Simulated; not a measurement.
# TaRu: further runs on a relaxed guess, part 3 of 3

The task, for TaRu: compute bands, density of states and charges, tighten the relaxation, compute its phonons and get its elastic tensor.

DFT PBE, scalar-relativistic, plane waves, PAW. The steps go on from the part before.

### Step 6. Elastic constants, atoms relaxed

File input.yaml:

```yaml
crystal:
  lattice:
    - [3.0611291724, 0.0, 0.0]
    - [0.0, 3.0611291724, 0.0]
    - [0.0, 0.0, 3.4169186906]
  atoms:
    - { symbol: Ta, position: [0.0, 0.0, 0.5] }
    - { symbol: Ru, position: [0.5, 0.5, 0.0] }
basis:
  ecutwfc: 420
kpoints:
  mp_grid: { grid: [18, 18, 16] }
hamiltonian:
  xc: pbe
scf:
  occupations: { method: fermi_dirac, width: 0.15 }
output:
  forces: true
  stress: true
  eigenvalues: true
elastic:
  mode: relaxed_ion
  amplitude: 0.005
```

On the command line:

```
$ dft run input.yaml --threads 1 --pin off --max-ram 2560MiB --backend cpu --events-out ev --progress --plain --runs-dir out
```

The log of the run:

```text
Warning: RAYON_NUM_THREADS=1 ignored (pool sized by the plan → 1); use --threads N
band count auto-derived: 21 (N_el = 29.0; filled up to band 15; 19 by the electrons, moments and atoms)
Engine: dft, x86_64-unknown-linux-gnu
Pseudopotentials: kind: paw
Pseudopotential: Ta, paw, valence charge 13, recommended cutoff 420 eV (normal), Ta.paw
Pseudopotential: Ru, paw, valence charge 16, recommended cutoff 420 eV (normal), Ru.paw
Functional definition: PBE
  parameter kappa = 0.804
  parameter beta = 0.06672455060314922
  exchange = pbe_x(kappa = kappa, mu = beta*pi^2/3)
  correlation = pbe_c(beta = beta)
Crystal: 2 atoms, lattice volume = 32.018 Å³
Basis set: ecut = 420 eV, 643 PW (Γ), exchange–correlation on 48×48×48 points (8 copies of the dense FFT grid, shifted against one another)
Bands: 21, of which v1, the nominal top of the filled ones, is band 15 counted from 1 (14 counted from 0)
Symmetry: 16 space group operations
Space group: P4/mmm (ITA 123), of the structure as read, at distance tolerance 3.2e-5 Å
k-points: 495 of 5184
Non-local potential: Ta, projectors of the file, l = 0: 3, l = 1: 2, l = 2: 2, l = 3: 1
Non-local potential: Ru, projectors of the file, l = 0: 3, l = 1: 2, l = 2: 2, l = 3: 1
PAW form: soft (Blöchl's): semilocal exchange-correlation on the pseudo side does not see the compensation charge
PAW one-centre angular grid: Ta, 590 points (default); XC on 64 Gauss nodes
PAW one-centre angular grid: Ru, 590 points (default); XC on 64 Gauss nodes
Initial density: superposition of atomic densities (neutral atoms: chi_scale 0, normalization atom), corrected by the library's trained network
Initial wavefunctions: pseudopotential atomic-orbital guess
Functional: x = pbe(κ = 0.804, μ = 0.2195149727645171), c = pbe(β = 0.06672455060314922)
SCF iter   1: F=—  HF=-15811.628710 eV  |F-HF|=—  |Δ(HF+E_count)|=         —  Δρ=3.43e-3  dr2=3.26e-3  ethr=1.77e-3  ⟨swp⟩=5.0  Hψ=47658  notcnv=0
preconditioner: auto → none  [metal: Δε(μ)=0.008 eV  Ē_g=7.413 eV  σ=0.150 eV  W_gap=0.01  n_scr=6 (ndim 8)  ℏωp=23.7 eV  f_vac=0.000  D(μ)=1.92/eV (n_scr^D=18)  sad-step TF]
SCF iter   2: F=—  HF=-15811.628749 eV  |F-HF|=—  |Δ(HF+E_count)|=   3.96e-5  Δρ=2.30e-3  dr2=2.35e-3  ethr=1.12e-5  ⟨swp⟩=2.0  Hψ=16208  notcnv=0
SCF iter   3: F=—  HF=-15811.628553 eV  |F-HF|=—  |Δ(HF+E_count)|=   1.97e-4  Δρ=4.33e-4  dr2=4.71e-5  ethr=8.09e-6  ⟨swp⟩=1.0  Hψ=10406  notcnv=0
SCF iter   4: F=—  HF=-15811.628567 eV  |F-HF|=—  |Δ(HF+E_count)|=   1.40e-5  Δρ=2.09e-4  dr2=1.68e-5  ethr=1.63e-7  ⟨swp⟩=2.0  Hψ=17698  notcnv=0
SCF iter   5: F=—  HF=-15811.628566 eV  |F-HF|=—  |Δ(HF+E_count)|=   5.60e-7  Δρ=3.00e-5  dr2=1.65e-7  ethr=5.81e-8  ⟨swp⟩=1.0  Hψ=10406  notcnv=0
SCF iter   6: F=—  HF=-15811.628566 eV  |F-HF|=—  |Δ(HF+E_count)|=   7.38e-8  Δρ=3.92e-6  dr2=1.84e-9  ethr=5.67e-10  ⟨swp⟩=2.4  Hψ=18049  notcnv=0
SCF iter   7: F=—  HF=-15811.628566 eV  |F-HF|=—  |Δ(HF+E_count)|=  5.09e-11  Δρ=6.71e-7  dr2=6.67e-11  ethr=6.34e-12  ⟨swp⟩=2.4  Hψ=17339  notcnv=0
SCF iter   8: F=—  HF=-15811.628566 eV  |F-HF|=—  |Δ(HF+E_count)|=  2.73e-11  Δρ=1.17e-7  dr2=1.74e-12  ethr=2.30e-13 (applied; sched 1.00e-12)  ⟨swp⟩=2.0  Hψ=17380  notcnv=0
SCF iter   9: F=-15811.628566 eV  HF=-15811.628566 eV  |F-HF|=3.64e-12  |Δ(HF+E_count)|=  5.46e-12  Δρ=1.64e-8  dr2=3.04e-14  ethr=1.00e-12  ⟨swp⟩=4.1  Hψ=35098  notcnv=0
SCF 1 converged in 9 iterations: F = -15811.628566 eV  dr2 = 3.04e-14
Crystal: 2 atoms, lattice volume = 31.698 Å³
Basis set: ecut = 420 eV, 635 PW (Γ), exchange–correlation on 48×48×48 points (8 copies of the dense FFT grid, shifted against one another)
Symmetry: 8 space group operations
k-points: 900 of 5184
Initial density: handed on by an earlier stage of this run
Initial wavefunctions: those handed on with the density
iter 1 solved again at ethr=1.77e-5 eV; its pass at ethr=3.10e-3 eV (dr2=5.14e-3 eV) is discarded
[... 1 line left out ...]
preconditioner: auto → none  [metal: Δε(μ)=0.002 eV  Ē_g=7.479 eV  σ=0.150 eV  W_gap=0.00  n_scr=6 (ndim 8)  ℏωp=23.8 eV  f_vac=0.000  D(μ)=1.91/eV (n_scr^D=18)]
[... 8 lines left out ...]
SCF 2 converged in 9 iterations: F = -15811.624790 eV  dr2 = 3.29e-14
Crystal: 2 atoms, lattice volume = 32.338 Å³
[... 2 lines left out ...]
preconditioner: auto → none  [metal: Δε(μ)=0.005 eV  Ē_g=7.321 eV  σ=0.150 eV  W_gap=0.01  n_scr=6 (ndim 8)  ℏωp=23.5 eV  f_vac=0.000  D(μ)=1.96/eV (n_scr^D=18)]
[... 6 lines left out ...]
SCF 3 converged in 7 iterations: F = -15811.624985 eV  dr2 = 9.26e-14
Crystal: 2 atoms, lattice volume = 32.178 Å³
[... 1 line left out ...]
preconditioner: auto → none  [metal: Δε(μ)=0.002 eV  Ē_g=7.363 eV  σ=0.150 eV  W_gap=0.00  n_scr=6 (ndim 8)  ℏωp=23.6 eV  f_vac=0.000  D(μ)=1.94/eV (n_scr^D=18)]
[... 4 lines left out ...]
SCF 4 converged in 5 iterations: F = -15811.627657 eV  dr2 = 6.59e-14
Crystal: 2 atoms, lattice volume = 31.858 Å³
Basis set: ecut = 420 eV, 639 PW (Γ), exchange–correlation on 48×48×48 points (8 copies of the dense FFT grid, shifted against one another)
[... 1 line left out ...]
preconditioner: auto → none  [metal: Δε(μ)=0.001 eV  Ē_g=7.446 eV  σ=0.150 eV  W_gap=0.00  n_scr=6 (ndim 8)  ℏωp=23.7 eV  f_vac=0.000  D(μ)=1.91/eV (n_scr^D=18)]
[... 4 lines left out ...]
SCF 5 converged in 5 iterations: F = -15811.627636 eV  dr2 = 9.52e-15
[... 2 lines left out ...]
preconditioner: auto → none  [metal: Δε(μ)=0.007 eV  Ē_g=7.483 eV  σ=0.150 eV  W_gap=0.01  n_scr=6 (ndim 8)  ℏωp=23.8 eV  f_vac=0.000  D(μ)=1.94/eV (n_scr^D=18)]
[... 8 lines left out ...]
SCF 6 converged in 9 iterations: F = -15811.625196 eV  dr2 = 1.69e-14
[... 2 lines left out ...]
preconditioner: auto → none  [metal: Δε(μ)=0.003 eV  Ē_g=7.317 eV  σ=0.150 eV  W_gap=0.00  n_scr=6 (ndim 8)  ℏωp=23.5 eV  f_vac=0.000  D(μ)=1.93/eV (n_scr^D=18)]
[... 6 lines left out ...]
SCF 7 converged in 7 iterations: F = -15811.625266 eV  dr2 = 8.04e-14
[... 1 line left out ...]
preconditioner: auto → none  [metal: Δε(μ)=0.001 eV  Ē_g=7.360 eV  σ=0.150 eV  W_gap=0.00  n_scr=6 (ndim 8)  ℏωp=23.6 eV  f_vac=0.000  D(μ)=1.93/eV (n_scr^D=18)]
[... 4 lines left out ...]
SCF 8 converged in 5 iterations: F = -15811.627736 eV  dr2 = 7.69e-14
[... 1 line left out ...]
preconditioner: auto → none  [metal: Δε(μ)=0.005 eV  Ē_g=7.449 eV  σ=0.150 eV  W_gap=0.01  n_scr=6 (ndim 8)  ℏωp=23.7 eV  f_vac=0.000  D(μ)=1.93/eV (n_scr^D=18)]
[... 3 lines left out ...]
SCF 9 converged in 4 iterations: F = -15811.627728 eV  dr2 = 8.95e-14
Crystal: 2 atoms, lattice volume = 32.017 Å³
Symmetry: 4 space group operations
k-points: 1460 of 5184
[... 2 lines left out ...]
preconditioner: auto → none  [metal: Δε(μ)=0.002 eV  Ē_g=7.405 eV  σ=0.150 eV  W_gap=0.00  n_scr=6 (ndim 8)  ℏωp=23.7 eV  f_vac=0.000  D(μ)=1.92/eV (n_scr^D=18)]
[... 7 lines left out ...]
SCF 10 converged in 8 iterations: F = -15811.627861 eV  dr2 = 1.46e-15
[... 7 lines left out ...]
SCF 11 converged in 6 iterations: F = -15811.627861 eV  dr2 = 4.78e-14
[... 1 line left out ...]
preconditioner: auto → none  [metal: Δε(μ)=0.003 eV  Ē_g=7.405 eV  σ=0.150 eV  W_gap=0.01  n_scr=6 (ndim 8)  ℏωp=23.7 eV  f_vac=0.000  D(μ)=1.93/eV (n_scr^D=18)]
[... 3 lines left out ...]
SCF 12 converged in 4 iterations: F = -15811.628389 eV  dr2 = 2.20e-14
[... 4 lines left out ...]
SCF 13 converged in 4 iterations: F = -15811.628389 eV  dr2 = 2.17e-14
k-points: 819 of 5184
[... 9 lines left out ...]
SCF 14 converged in 8 iterations: F = -15811.627893 eV  dr2 = 2.15e-15
[... 2 lines left out ...]
preconditioner: auto → none  [metal: Δε(μ)=0.003 eV  Ē_g=7.405 eV  σ=0.150 eV  W_gap=0.00  n_scr=6 (ndim 8)  ℏωp=23.7 eV  f_vac=0.000  D(μ)=1.93/eV (n_scr^D=18)]
[... 5 lines left out ...]
SCF 15 converged in 6 iterations: F = -15811.627893 eV  dr2 = 9.35e-14
SCF iter   1: F=—  HF=-15811.628397 eV  |F-HF|=—  |Δ(HF+E_count)|=         —  Δρ=5.09e-5  dr2=1.71e-8  ethr=1.00e-12  ⟨swp⟩=8.8  Hψ=116421  notcnv=0
preconditioner: auto → none  [metal: Δε(μ)=0.002 eV  Ē_g=7.405 eV  σ=0.150 eV  W_gap=0.00  n_scr=6 (ndim 8)  ℏωp=23.7 eV  f_vac=0.000  D(μ)=1.93/eV (n_scr^D=18)]
SCF iter   2: F=—  HF=-15811.628398 eV  |F-HF|=—  |Δ(HF+E_count)|=   1.16e-6  Δρ=2.55e-5  dr2=4.26e-9  ethr=1.00e-12  ⟨swp⟩=2.0  Hψ=29189  notcnv=0
SCF iter   3: F=—  HF=-15811.628398 eV  |F-HF|=—  |Δ(HF+E_count)|=   3.86e-7  Δρ=5.76e-8  dr2=8.00e-13  ethr=1.00e-12  ⟨swp⟩=2.0  Hψ=22985  notcnv=0
SCF iter   4: F=—  HF=-15811.628398 eV  |F-HF|=—  |Δ(HF+E_count)|=  7.28e-12  Δρ=1.99e-8  dr2=1.39e-13  ethr=1.00e-12  ⟨swp⟩=4.0  Hψ=57606  notcnv=0
SCF iter   5: F=-15811.628398 eV  HF=-15811.628398 eV  |F-HF|=5.46e-12  |Δ(HF+E_count)|=  1.09e-11  Δρ=5.59e-9  dr2=8.93e-15  ethr=1.00e-12  ⟨swp⟩=4.0  Hψ=50231  notcnv=0
SCF 16 converged in 5 iterations: F = -15811.628398 eV  dr2 = 8.93e-15
SCF iter   1: F=—  HF=-15811.628397 eV  |F-HF|=—  |Δ(HF+E_count)|=         —  Δρ=5.09e-5  dr2=1.71e-8  ethr=1.00e-12  ⟨swp⟩=9.1  Hψ=120605  notcnv=0  defer=1
SCF iter   2: F=—  HF=-15811.628398 eV  |F-HF|=—  |Δ(HF+E_count)|=   1.16e-6  Δρ=2.55e-5  dr2=4.26e-9  ethr=1.00e-12  ⟨swp⟩=2.1  Hψ=29469  notcnv=0  defer=1
SCF iter   3: F=—  HF=-15811.628398 eV  |F-HF|=—  |Δ(HF+E_count)|=   3.86e-7  Δρ=5.67e-8  dr2=7.82e-13  ethr=1.00e-12  ⟨swp⟩=2.0  Hψ=22971  notcnv=0  defer=1
SCF iter   4: F=—  HF=-15811.628398 eV  |F-HF|=—  |Δ(HF+E_count)|=  3.64e-12  Δρ=1.88e-8  dr2=1.22e-13  ethr=1.00e-12  ⟨swp⟩=4.0  Hψ=57610  notcnv=0
SCF iter   5: F=-15811.628398 eV  HF=-15811.628398 eV  |F-HF|=3.64e-12  |Δ(HF+E_count)|=  3.64e-12  Δρ=5.53e-9  dr2=8.76e-15  ethr=1.00e-12  ⟨swp⟩=4.0  Hψ=50148  notcnv=0
SCF 17 converged in 5 iterations: F = -15811.628398 eV  dr2 = 8.76e-15
SCF converged after 9 iterations
Free energy (F): -15811.628566 eV
Harris-Foulkes:  -15811.628566 eV  (|F-HF|=3.64e-12)
Internal energy: -15811.487124 eV  (E = F + TS)
E sigma→0 (E₀):  -15811.557845 eV
Entropy (-TS):   -0.141442 eV (-70.721 meV/atom)
Fermi energy:    21.087561 eV
--- Per-component energies (eV) ---
  E_band       = -179.899138
  E_kinetic    = 879.794753
  E_local      = -1945.549078  (includes V_loc(G=0)·N_el)
  E_nonlocal   = 357.282833
  E_hartree    = 653.287844
  E_xc         = -409.102283
  E_vxc        = -443.358860  (∫ρ·V_xc dr)
  E_paw        = -11857.300021  (= ΣΔE_a)
  E_vpaw       = -334.644450  (= ΣTr[D̂ρ^β])
  E_aug_tail   = -0.000019  (compensation charges beyond the density's cutoff)
  E_ewald      = -3489.901154
  E_smearing   = -0.141442  (= −TS)
  E_closure    = 0.000000  (closes the sum)
  Σ components = -15811.628566   (vs F -15811.628566, Δ=0.00e0)
--- Forces (eV/Å), atoms counted from 1 ---
  atom   1  Ta    -0.00000000     0.00000000     0.00000000
  atom   2  Ru     0.00000000     0.00000000     0.00000000
  max |Σ_I F_I| component: 1.97e-30 eV/Å
--- Stress (GPa, compression-positive) ---
       -0.002156       0.000000       0.000000
        0.000000      -0.002156       0.000000
        0.000000       0.000000      -0.000023
  P = ⅓ Tr σ = -0.0014 GPa (-0.014 kbar)
--- Band table (eV; the first three rows and the last of 495) ---
  k-point 0: bands = ["-51.8013", "-47.2883", "-21.8067", "-21.7540", "-21.7540", "-13.7191", "-13.5766", "-13.5766", "12.5295", "15.3708", "15.6051", "18.7919", "18.7919", "19.6667", "21.5297", "22.8950", "25.3861", "25.4858", "25.4858", "27.4327", "30.3830"]
  k-point 1: bands = ["-51.8012", "-47.2882", "-21.8078", "-21.7536", "-21.7536", "-13.7261", "-13.5770", "-13.5770", "12.6038", "15.4212", "15.6419", "18.8036", "18.8036", "19.6868", "21.4411", "22.8823", "25.2682", "25.2682", "25.3431", "27.2086", "30.6828"]
  k-point 2: bands = ["-51.8007", "-47.2882", "-21.8111", "-21.7525", "-21.7525", "-13.7460", "-13.5781", "-13.5781", "12.8230", "15.5661", "15.7515", "18.8392", "18.8392", "19.7453", "21.1879", "22.8339", "24.7387", "24.7387", "25.2198", "26.6269", "31.4575"]
  k-point 494: bands = ["-51.7742", "-47.2448", "-21.8833", "-21.8833", "-21.8103", "-13.9708", "-13.9708", "-13.8113", "17.3002", "17.7394", "17.7394", "17.9453", "18.6144", "18.6144", "20.7520", "21.4349", "24.7832", "26.2317", "28.6414", "29.6740", "30.5125"]
--- Elastic constants: 4 strain directions × 4 members + reference (group order 16) ---
  dense FFT box of the reference and of every strained cell: 24×24×24
  strains applied: 11, 33, 23, 12; error gains: componentwise 1.00 (the most a stress slope's error grows in a printed constant), spectral 1.41 (1 for all six strains in a standard setting)
  C = ∂σ_k/∂η_j (tension-positive GPa; Voigt order 11 22 33 23 13 12):
       368.282    181.709    206.606      0.000      0.000     -0.000
       181.709    368.282    206.606      0.000      0.000     -0.000
       206.606    206.606    333.861      0.000      0.000     -0.000
         0.000      0.000      0.000     70.430      0.000      0.000
         0.000      0.000      0.000      0.000     70.430      0.000
        -0.000     -0.000     -0.000      0.000      0.000     67.350
  reference stress σ⁰ (GPa):      0.002      0.002      0.000     -0.000     -0.000     -0.000
  C* (energy form; C + prestress term) asymmetry max|C*_kj − C*_jk| = 1.574e-3 GPa — a small one proves nothing (zero by symmetry where the batch's group is 432, −43m or m−3m); a large one is finite-difference/SCF noise where every solve meets its electron count
  moduli (Voigt/Reuss/Hill, GPa): K = 251.14/251.09/251.11   G = 73.34/72.15/72.75   E = 199.02   ν = 0.368
  mechanically stable: yes (min eigenvalue of sym C = 67.35 GPa)
  strain η (Voigt 11):  stress-route row diagonal C_11 = 368.28 GPa, energy-path curvature d²(F+E_count+ΔE)/dδ²/Ω₀ = 368.28 GPa
    cells at ±δ against ±2δ: C31 206.72 and 207.07 GPa, apart by 0.09 % of the column's largest entry
         δ    σ_11 (GPa)             F (eV)   n_scf  n_hpsi   n_pw
    -1.000e-2      -3.8315      -15811.6247899       9  353882    636   relax 0 steps, max|allowed force component| 6.71e-30 eV/Å
    -5.000e-3      -1.8772      -15811.6276361       5  284132    640   relax 0 steps, max|allowed force component| 3.94e-31 eV/Å
     5.000e-3       1.8049      -15811.6276571       5  296091    645   relax 0 steps, max|allowed force component| 9.86e-32 eV/Å
     1.000e-2       3.5290      -15811.6249848       7  287257    647   relax 0 steps, max|allowed force component| 2.45e-29 eV/Å
  strain η (Voigt 33):  stress-route row diagonal C_33 = 333.86 GPa, energy-path curvature d²(F+E_count+ΔE)/dδ²/Ω₀ = 333.85 GPa
    cells at ±δ against ±2δ: C13 206.69 and 206.95 GPa, apart by 0.08 % of the column's largest entry
         δ    σ_33 (GPa)             F (eV)   n_scf  n_hpsi   n_pw
    -1.000e-2      -3.3872      -15811.6251963       9  196057    643   relax 0 steps, max|allowed force component| 2.54e-29 eV/Å
    -5.000e-3      -1.6819      -15811.6277285       4  145929    643   relax 0 steps, max|allowed force component| 6.21e-30 eV/Å
     5.000e-3       1.6561      -15811.6277356       5  163267    646   relax 0 steps, max|allowed force component| 1.37e-28 eV/Å
     1.000e-2       3.2848      -15811.6252655       7  159156    646   relax 0 steps, max|allowed force component| 3.16e-30 eV/Å
  strain η (Voigt 23):  stress-route row diagonal C_44 = 70.43 GPa, energy-path curvature d²(F+E_count+ΔE)/dδ²/Ω₀ = 70.42 GPa
    cells at ±δ against ±2δ: C44 70.46 and 70.54 GPa, apart by 0.12 % of the column's largest entry
         δ    σ_23 (GPa)             F (eV)   n_scf  n_hpsi   n_pw
    -1.000e-2      -0.7054      -15811.6278610       8  600591    643   relax 0 steps, max|allowed force component| 1.06e-28 eV/Å
    -5.000e-3      -0.3523      -15811.6283891       4  412038    643   relax 0 steps, max|allowed force component| 7.81e-29 eV/Å
     5.000e-3       0.3523      -15811.6283891       4  405971    643   relax 0 steps, max|allowed force component| 7.81e-29 eV/Å
     1.000e-2       0.7054      -15811.6278610       6  430519    643   relax 0 steps, max|allowed force component| 1.07e-28 eV/Å
  strain η (Voigt 12):  stress-route row diagonal C_66 = 67.35 GPa, energy-path curvature d²(F+E_count+ΔE)/dδ²/Ω₀ = 67.37 GPa
    cells at ±δ against ±2δ: C66 67.36 and 67.37 GPa, apart by 0.03 % of the column's largest entry
         δ    σ_12 (GPa)             F (eV)   n_scf  n_hpsi   n_pw
    -1.000e-2      -0.6737      -15811.6278933       8  331558    643   relax 0 steps, max|allowed force component| 1.34e-29 eV/Å
    -5.000e-3      -0.3368      -15811.6283983       5  291623    643   relax 0 steps, max|allowed force component| 1.28e-28 eV/Å
     5.000e-3       0.3368      -15811.6283983       5  287224    643   relax 0 steps, max|allowed force component| 8.54e-29 eV/Å
     1.000e-2       0.6737      -15811.6278933       6  250479    643   relax 0 steps, max|allowed force component| 1.12e-28 eV/Å
```

Wall time 6.2 min (1 thread of Intel Xeon at 2.70GHz, shared host); peak memory 1.1 GiB.

Derived from the tensor and the density, 14.626 g/cm³, with v_l = √((B+4G/3)/ρ), v_t = √(G/ρ), v_m = [(2/v_t³+1/v_l³)/3]^(−1/3) and Θ = (ħ/k_B)·v_m·(6π²n/V)^(1/3):

| quantity | value |
| --- | --- |
| bulk modulus B | 251.1 GPa |
| shear modulus G | 72.7 GPa |
| B/G | 3.45 |
| universal anisotropy index | 0.08 |
| sound speeds v_l, v_t | 4879, 2230 m/s |
| Debye temperature Θ | 297 K |

Young's modulus by Cartesian direction:

```csv
direction,E (GPa)
"(1, 0, 0)",228
"(0, 1, 0)",228
"(0, 0, 1)",179
"(1, 1, 0)",185
"(1, 0, 1)",200
"(0, 1, 1)",200
"(1, 1, 1)",191
```

### Step 7. What came out

What follows sums up all 3 parts.

```
                    quantity                 value
                         gap          none (metal)
   states at the Fermi level  2.02 per eV per cell
               Bader charges  Ta +1.10, Ru -1.10 e
          optical modes at Γ       144 to 145 cm⁻¹
 C11, C12, C44 (relaxed-ion)      368, 182, 70 GPa
 C33, C13, C66 (relaxed-ion)      334, 207, 67 GPa
B, G, E (Hill) (relaxed-ion)      251, 73, 199 GPa
 Poisson ratio (relaxed-ion)                  0.37
           Debye temperature                 297 K
```

**Reading.** Bands cross the Fermi level: a metal at this level of theory. Of the projected weight within 0.25 eV of the Fermi level, the largest part is Ta 5d (54 %) and Ru 4d (41 %). Charge transfer between the atoms is strong (Bader charges up to 1.1 e). No zone-centre mode is imaginary. That tests stability at Γ alone. It is stable against strain: the least eigenvalue of C is 67 GPa. B/G = 3.45 lies over 1.75, which by Pugh's rule of thumb suggests ductile behaviour; Young's modulus ranges from about 179 to 228 GPa with direction. Spin-orbit coupling is left out, which matters for the bands of Ta. In a metal such response values depend on mesh and smearing, which were not converged here.
